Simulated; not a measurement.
**Cs3Bi (Fm-3m): convergence test of the plane-wave cutoff from a Python script**

The task is a convergence test of the plane-wave cutoff, for Cs3Bi (Fm-3m).

Program: the Python package of the program. Level of theory: DFT PBE, plane waves, PAW. These are calculated values, not measurements.

## Step 1: Starting point

It takes space group Fm-3m (No. 225, cubic). Conventional cell: a = 9.393 Å, b = 9.393 Å, c = 9.393 Å, α = 90.00°, β = 90.00°, γ = 90.00°. Around Cs (site symmetry -43m) lie 4 Cs at 4.07 Å and 4 Bi at 4.07 Å. Cs (site symmetry m-3m) has 8 Cs at 4.07 Å as nearest neighbours. Bi (site symmetry m-3m) has 8 Cs at 4.07 Å as nearest neighbours.

The script holds or builds the structure itself.

## Step 2: The code

Contents of ecut_cs3bi.py:

```python
"""Cutoff test for Cs3Bi."""

import dft as az
import numpy as np
import pandas as pd

vectors = np.array([
    [0.0, 4.696594, 4.696594],
    [4.696594, 0.0, 4.696594],
    [4.696594, 4.696594, 0.0],
])
crystal = (
    az.Lattice.of(vectors)
    .atom("Cs", (0.25, 0.25, 0.25))
    .atom("Cs", (0.75, 0.75, 0.75))
    .atom("Cs", (0.5, 0.5, 0.5))
    .atom("Bi", (0.0, 0.0, 0.0))
)

calc = crystal.calculation()
calc = calc.functional(az.Functional.PBE)
calc = calc.kpoints(4, 4, 4).occupations("methfessel_paxton")
calc = calc.band_table()

rows = []
for value in [250, 300, 350, 400, 450]:
    summary = calc.basis(value).run().report
    rows.append((value, summary["free_energy_ev"] / len(summary["lattice"]["sites"]), summary["n_iterations"], summary["gap_by_band_count_ev"], summary["n_pw"]))

table = pd.DataFrame(rows, columns=["cutoff (eV)", "F/atom (eV)", "iterations", "gap by band count (eV)", "plane waves"])
print(table.round(5).to_string(index=False))

# differences from the last row
for row in rows[:-1]:
    shift = 1000 * (row[1] - rows[-1][1])
    print(f"{row[0]}: {shift:+.2f} meV/atom" + ("  (within 2 meV)" if abs(shift) < 2 else ""))
```

## Step 3: What the engine is handed

The engine receives this input (first run):

```yaml
crystal:
  lattice:
    - [0.0, 4.696594, 4.696594]
    - [4.696594, 0.0, 4.696594]
    - [4.696594, 4.696594, 0.0]
  atoms:
    - { symbol: Cs, position: [0.25, 0.25, 0.25] }
    - { symbol: Cs, position: [0.75, 0.75, 0.75] }
    - { symbol: Cs, position: [0.5, 0.5, 0.5] }
    - { symbol: Bi, position: [0.0, 0.0, 0.0] }
basis:
  ecutwfc: 250.0
kpoints:
  mp_grid:
    grid: [4, 4, 4]
hamiltonian:
  xc: pbe
scf:
  occupations:
    method: methfessel_paxton
output:
  eigenvalues: true
```

## Step 4: Launch

The run is started by

```console
python ecut_cs3bi.py
```

What it wrote:

```text
DeckWarning: basis.ecutwfc = 250 eV is below the records' recommended 420 eV, and the density's cutoff is lower with it unless basis.ecutrho_ratio is high enough to keep the records' density cutoff: compare with a run at a higher cutoff
DeckWarning: basis.ecutwfc = 300 eV is below the records' recommended 420 eV, and the density's cutoff is lower with it unless basis.ecutrho_ratio is high enough to keep the records' density cutoff: compare with a run at a higher cutoff
DeckWarning: basis.ecutwfc = 350 eV is below the records' recommended 420 eV, and the density's cutoff is lower with it unless basis.ecutrho_ratio is high enough to keep the records' density cutoff: compare with a run at a higher cutoff
DeckWarning: basis.ecutwfc = 400 eV is below the records' recommended 420 eV, and the density's cutoff is lower with it unless basis.ecutrho_ratio is high enough to keep the records' density cutoff: compare with a run at a higher cutoff
 cutoff (eV)  F/atom (eV)  iterations  gap by band count (eV)  plane waves
         250  -7352.23235           7                 0.28744         1837
         300  -7352.50422           6                 0.29817         2421
         350  -7352.53170           6                 0.29905         3119
         400  -7352.53297           6                 0.29931         3719
         450  -7352.53325           6                 0.29926         4477
250: +300.90 meV/atom
300: +29.02 meV/atom
350: +1.54 meV/atom  (within 2 meV)
400: +0.28 meV/atom  (within 2 meV)
```

(Warnings from the package without file and line.)

Wall time 9.2 s (1 thread, shared host).

## Step 5: Inputs of later runs

The engine's inputs for some of the other runs:

Run 2, against run 1:

```diff
@@ -12 +12 @@
-  ecutwfc: 250.0
+  ecutwfc: 300.0
```

Run 3, against run 1:

```diff
@@ -12 +12 @@
-  ecutwfc: 250.0
+  ecutwfc: 350.0
```

Run 5, against run 1:

```diff
@@ -12 +12 @@
-  ecutwfc: 250.0
+  ecutwfc: 450.0
```

## Step 6: The engine's runs

The 5 runs, in the order started:

| run | cutoff (eV) | energy from run 5 (meV/atom) | SCF cycles | CPU time (s) |
| --- | --- | --- | --- | --- |
| 1 | 250 | 300.90 | 7 | 1.3 |
| 2 | 300 | 29.02 | 6 | 1.3 |
| 3 | 350 | 1.54 | 6 | 1.6 |
| 4 | 400 | 0.28 | 6 | 1.8 |
| 5 | 450 | 0.00 | 6 | 2.1 |

Energies are free energies F = E - TS of the smeared occupations. 

## Step 7: What came out

```
                              quantity           value
                         runs compared               5
       last run but one, from the last  +0.28 meV/atom
within 5 meV/atom of the last run from             350
```

From 350 eV on it stays within 2 meV an atom of the value at 450 eV; the first row (250 eV) is off by 300.9 meV and the last but one by 0.28 meV. The energy falls steadily, as expected when plane waves are added. Spin-orbit coupling, left out here, can shrink or close this gap by several tenths of an eV. Cold and Methfessel-Paxton smearing aren't meant for a gap as narrow as their width. The gap on the mesh is very small: a semilocal functional closes or nearly closes the gap of many narrow semiconductors. The structure comes from a database of computed cells and needn't be a stable or known phase. Shifts are counted from the last row, which is itself no proven limit.
